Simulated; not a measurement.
# Se: response to strain, part 2 of 2

Se is deformed so: equal xx and yy strain of +3 %. What stress and forces result, by LAPW, PAW and all-electron datasets made for the crystal?

DFT PBE; a database cell (COD). «Crystal datasets» are all-electron PAW datasets made for this crystal. The steps go on from the part before.

**5. Datasets made for this crystal**

The input, input.yaml:

```yaml
crystal:
  lattice:
    - [4.4971859474, 0.0, 0.0]
    - [-2.2485929737, 3.894677276, 0.0]
    - [0.0, 0.0, 4.9536]
  atoms:
    - { symbol: Se, position: [0.2254, 0.0, 0.3333333333] }
    - { symbol: Se, position: [0.0, 0.2254, 0.6666666667] }
    - { symbol: Se, position: [0.7746, 0.7746, 0.0] }
kpoints:
  mp_grid: { grid: [6, 6, 5] }
scf:
  occupations: { method: fermi_dirac, width: 0.03 }
hamiltonian:
  xc: pbe
  pseudopotentials: { kind: all_electron, datasets: crystal }
output:
  forces: true
  stress: true
  eigenvalues: true
  efg: { contact_densities: true }
```

Run with:

```
> dft run input.yaml --threads 1 --pin off --max-ram 4096MiB --backend cpu --events-out ev --progress --plain --runs-dir out
```

The program printed:

```text
hamiltonian.pseudopotentials.datasets: crystal makes datasets for this crystal and solves the spheres of its atoms anew in each pass: cutoff 200.0 eV, the density's 1000.0 eV; for an error of 0.50 meV an atom under PBE, 1.5 meV for the cell; an energy difference from a run of another recipe may be off by several times the error for the cell, under r2SCAN by more, where some 0.1 meV an atom stays at smaller errors; Se in spheres of 1.201 Å, 6 of its electrons in bands, 10 on its site; only band paths and densities of states list, in semicore columns, the levels of the semicore shells that are solved separately: 3d of Se
Engine: dft
Pseudopotentials: kind: all_electron
Pseudopotential: Se, paw, valence charge 16, recommended cutoff 200 eV (normal), Koelling and Harmon's equation, gaussian nucleus
Functional definition: PBE
  parameter kappa = 0.804
  parameter beta = 0.06672455060314922
  exchange = pbe_x(kappa = kappa, mu = beta*pi^2/3)
  correlation = pbe_c(beta = beta)
Crystal: 3 atoms, lattice volume = 86.763 Å³
Basis set: ecut = 200 eV, 563 PW (Γ), exchange–correlation on 48×48×54 points (8 copies of the dense FFT grid, shifted against one another)
Bands: 13, of which v1, the nominal top of the filled ones, is band 9 counted from 1 (8 counted from 0)
Symmetry: 6 space group operations
Space group: P3121 (ITA 152), of the structure as read, at distance tolerance 4.4e-5 Å
k-points: 27 of 180 (time reversal used)
Non-local potential: Se, projectors of the file, l = 0: 1, l = 1: 2
PAW form: soft (Blöchl's): semilocal exchange-correlation on the pseudo side does not see the compensation charge
PAW one-centre angular grid: Se, 110 points (default); XC on its mesh's 1857 points in the sphere
Initial density: superposition of atomic densities (neutral atoms: chi_scale 0, normalization atom)
Initial wavefunctions: pseudopotential atomic-orbital guess
Functional: x = pbe(κ = 0.804, μ = 0.2195149727645171), c = pbe(β = 0.06672455060314922)
iter 1 solved again at ethr=2.22e-3 eV; its pass at ethr=1.00e-1 eV (dr2=4.00e-1 eV) is discarded
SCF iter   1: F=—  HF=-198377.061122 eV  |F-HF|=—  |Δ(HF+E_count)|=         —  Δρ=2.74e-2  dr2=4.11e-1  ethr=2.22e-3  ⟨swp⟩=4.6  Hψ=2112  notcnv=0
preconditioner: auto → Resta (q_TF=auto, 2.099 Å⁻¹)  ε∞=4.2  [insulator: Δε(μ)=1.403 eV  Ē_g=9.451 eV  σ=0.030 eV  W_gap=1.00  n_scr=20 (ndim 8)  ℏωp=16.9 eV  f_vac=0.000  D(μ)=0.00/eV (n_scr^D=0)  ε∞_Penn≈4.2]
SCF iter   2: F=—  HF=-198377.005922 eV  |F-HF|=—  |Δ(HF+E_count)|=   5.52e-2  Δρ=1.45e-2  dr2=1.19e-1  ethr=2.22e-3  ⟨swp⟩=2.0  Hψ=703  notcnv=0
iter 3 solved again at ethr=9.23e-6 eV; its pass at ethr=6.64e-4 eV (dr2=1.66e-3 eV) is discarded
SCF iter   3: F=—  HF=-198376.994361 eV  |F-HF|=—  |Δ(HF+E_count)|=   1.16e-2  Δρ=1.49e-3  dr2=1.67e-3  ethr=9.23e-6  ⟨swp⟩=3.7  Hψ=1884  notcnv=0  defer=7
SCF iter   4: F=—  HF=-198376.995159 eV  |F-HF|=—  |Δ(HF+E_count)|=   7.98e-4  Δρ=6.34e-4  dr2=3.42e-4  ethr=9.23e-6  ⟨swp⟩=2.1  Hψ=614  notcnv=0  defer=1
SCF iter   5: F=—  HF=-198376.995511 eV  |F-HF|=—  |Δ(HF+E_count)|=   3.52e-4  Δρ=8.98e-5  dr2=9.68e-6  ethr=1.90e-6  ⟨swp⟩=3.0  Hψ=743  notcnv=0
SCF iter   6: F=—  HF=-198376.995533 eV  |F-HF|=—  |Δ(HF+E_count)|=   2.17e-5  Δρ=3.19e-5  dr2=1.03e-6  ethr=5.38e-8  ⟨swp⟩=3.0  Hψ=762  notcnv=0  defer=1
SCF iter   7: F=-198376.995534 eV  HF=-198376.995534 eV  |F-HF|=1.26e-7  |Δ(HF+E_count)|=   1.20e-6  Δρ=7.40e-6  dr2=6.78e-8  ethr=5.72e-9  ⟨swp⟩=3.0  Hψ=761  notcnv=0
SCF 1 converged in 7 iterations: F = -198376.995526 eV  dr2 = 6.78e-8
  Residual-converged pass: ⟨swp⟩=3.8  Hψ=880  notcnv=0  max |occ|·‖R‖ = 6.4e-6 eV (tolerance 6.5e-6 eV)  dr2=6.90e-8  dr2_onsite=3.34e-8  max |Δocc| = 6.2e-15
SCF converged after 7 iterations
Free energy (F): -198376.995526 eV
Harris-Foulkes:  -198376.995526 eV  (|F-HF|=1.26e-7)
Internal energy: -198376.995526 eV  (E = F + TS)
E sigma→0 (E₀):  -198376.995526 eV
Past the cutoff: the bands carry plane waves up to 1.75 times it, of which those up to 1.5 times it add -0.000213 eV an atom, each by itself; the spheres take 0.000085 eV an atom off the energy for waves past 1.75 times it
By the cutoff:   a pressure is off by up to 0.005 GPa (1.2 times the spheres' own share and the shells' term, over an atom's volume, and 0.004 GPa: a bound that held against runs at twice the plane waves)
Past the cutoffs: a stress includes 0.0019 GPa for waves and charges beyond them, in addition to the slope of what the spheres take
In the spheres:  the bands' charges fall short by 2.7e-7 e at most (sound up to 1e-3), those of shells solved beside the bands by 4.2e-8 e (sound up to 5e-4)
Fermi energy:    7.142635 eV
--- Per-component energies (eV) ---
  The terms above E_closure are by the made datasets' own strengths, without shells solved beside the bands.
--- Forces (eV/Å), atoms counted from 1 ---
  atom   1  Se    -0.15640063    -0.00000000    -0.00000000
  atom   2  Se     0.07820031    -0.13544692    -0.00000000
  atom   3  Se     0.07820031     0.13544692     0.00000000
  max |Σ_I F_I| component: 2.22e-16 eV/Å
--- Stress (GPa, compression-positive) ---
       -0.277750       0.000000       0.000000
       -0.000000      -0.277750       0.000000
        0.000000       0.000000       0.786858
  P = ⅓ Tr σ = 0.0771 GPa (0.771 kbar)
  It holds what live shells' own plane waves past their cutoff add
--- PAW observables at the nuclei: V_zz in 10²¹ V/m², potentials from the cell's mean, atoms counted from 1 ---
  atom   1  Se V_zz =   -54.471417   η = 0.3017   by run symmetry: allowed
            electrostatic potential = -4706.891736 V   contact ρ = 262974.791177 e/Å³
  atom   2  Se V_zz =   -54.471417   η = 0.3017   by run symmetry: allowed
            electrostatic potential = -4706.891733 V   contact ρ = 262974.791132 e/Å³
  atom   3  Se V_zz =   -54.471417   η = 0.3017   by run symmetry: allowed
            electrostatic potential = -4706.891733 V   contact ρ = 262974.791132 e/Å³
--- Band table (eV; the first three rows and the last of 27) ---
  k-point 0: bands = ["-8.8621", "-4.9885", "-4.9885", "2.8484", "2.8484", "2.9757", "4.6761", "4.6761", "6.2082", "8.4618", "8.4618"]
  k-point 1: bands = ["-8.6794", "-6.1962", "-3.8691", "2.4527", "3.0659", "3.0886", "4.7024", "5.0515", "5.9270", "8.1599", "8.2308"]
  k-point 2: bands = ["-8.1428", "-7.2903", "-3.1400", "2.0699", "3.2375", "3.2513", "4.9450", "5.3607", "5.5539", "7.7697", "7.8730"]
  k-point 26: bands = ["-7.7509", "-7.0183", "-4.0580", "1.2882", "1.6933", "2.2869", "5.4645", "5.9903", "6.4032", "8.0269", "9.2019"]
```

Wall time 4.7 s (1 thread of Arm Neoverse V2, shared host); peak memory 0.38 GiB.

Read from it: pressure 0.08 GPa; gap on the k mesh 1.31 eV; largest force 0.156 eV/Å; Vzz Se1 -54.5 (η = 0.30) (10²¹ V/m²).

**6. Side by side**

Stress (GPa, compression positive):

```csv
method,xx,yy,zz,yz,xz,xy
LAPW,-0.27,-0.27,0.79,0.00,0.00,0.00
PAW,-0.27,-0.27,0.80,0.00,0.00,0.00
crystal datasets,-0.28,-0.28,0.79,0.00,0.00,0.00
```

Forces (eV/Å):

```csv
atom,LAPW x,LAPW y,LAPW z,PAW x,PAW y,PAW z,crystal datasets x,crystal datasets y,crystal datasets z
Se1,-0.157,0.000,0.000,-0.152,0.000,0.000,-0.156,0.000,0.000
Se2,0.078,-0.136,0.000,0.076,-0.132,0.000,0.078,-0.135,0.000
Se3,0.078,0.136,0.000,0.076,0.132,0.000,0.078,0.135,0.000
```

```
          method  pressure (GPa)  gap on the k mesh (eV)  largest force (eV/Å)  Vzz Se1 (10²¹ V/m²)  SCF cycles, all passes
            LAPW            0.08                    1.31                 0.157                    –                       9
             PAW            0.09                    1.30                 0.152               -54.10                       6
crystal datasets            0.08                    1.31                 0.156               -54.47                       7
```

**7. Results**

What follows sums up all 2 parts.

| quantity | value |
| --- | --- |
| pressure | LAPW 0.08, PAW 0.09, crystal datasets 0.08 GPa |
| largest shear or deviatoric stress (LAPW) | 0.71 GPa |

**Reading.** The largest part of the stress beyond the pressure is 0.71 GPa in size, in the zz component; the atoms are carried along and not relaxed. No run of the undeformed cell stands beside it, so the pressure holds what the given cell had before the change. PAW: stress within 0.01 GPa of LAPW, forces within 5 meV/Å. Crystal datasets: stress within 0.01 GPa of LAPW, forces within 1 meV/Å.
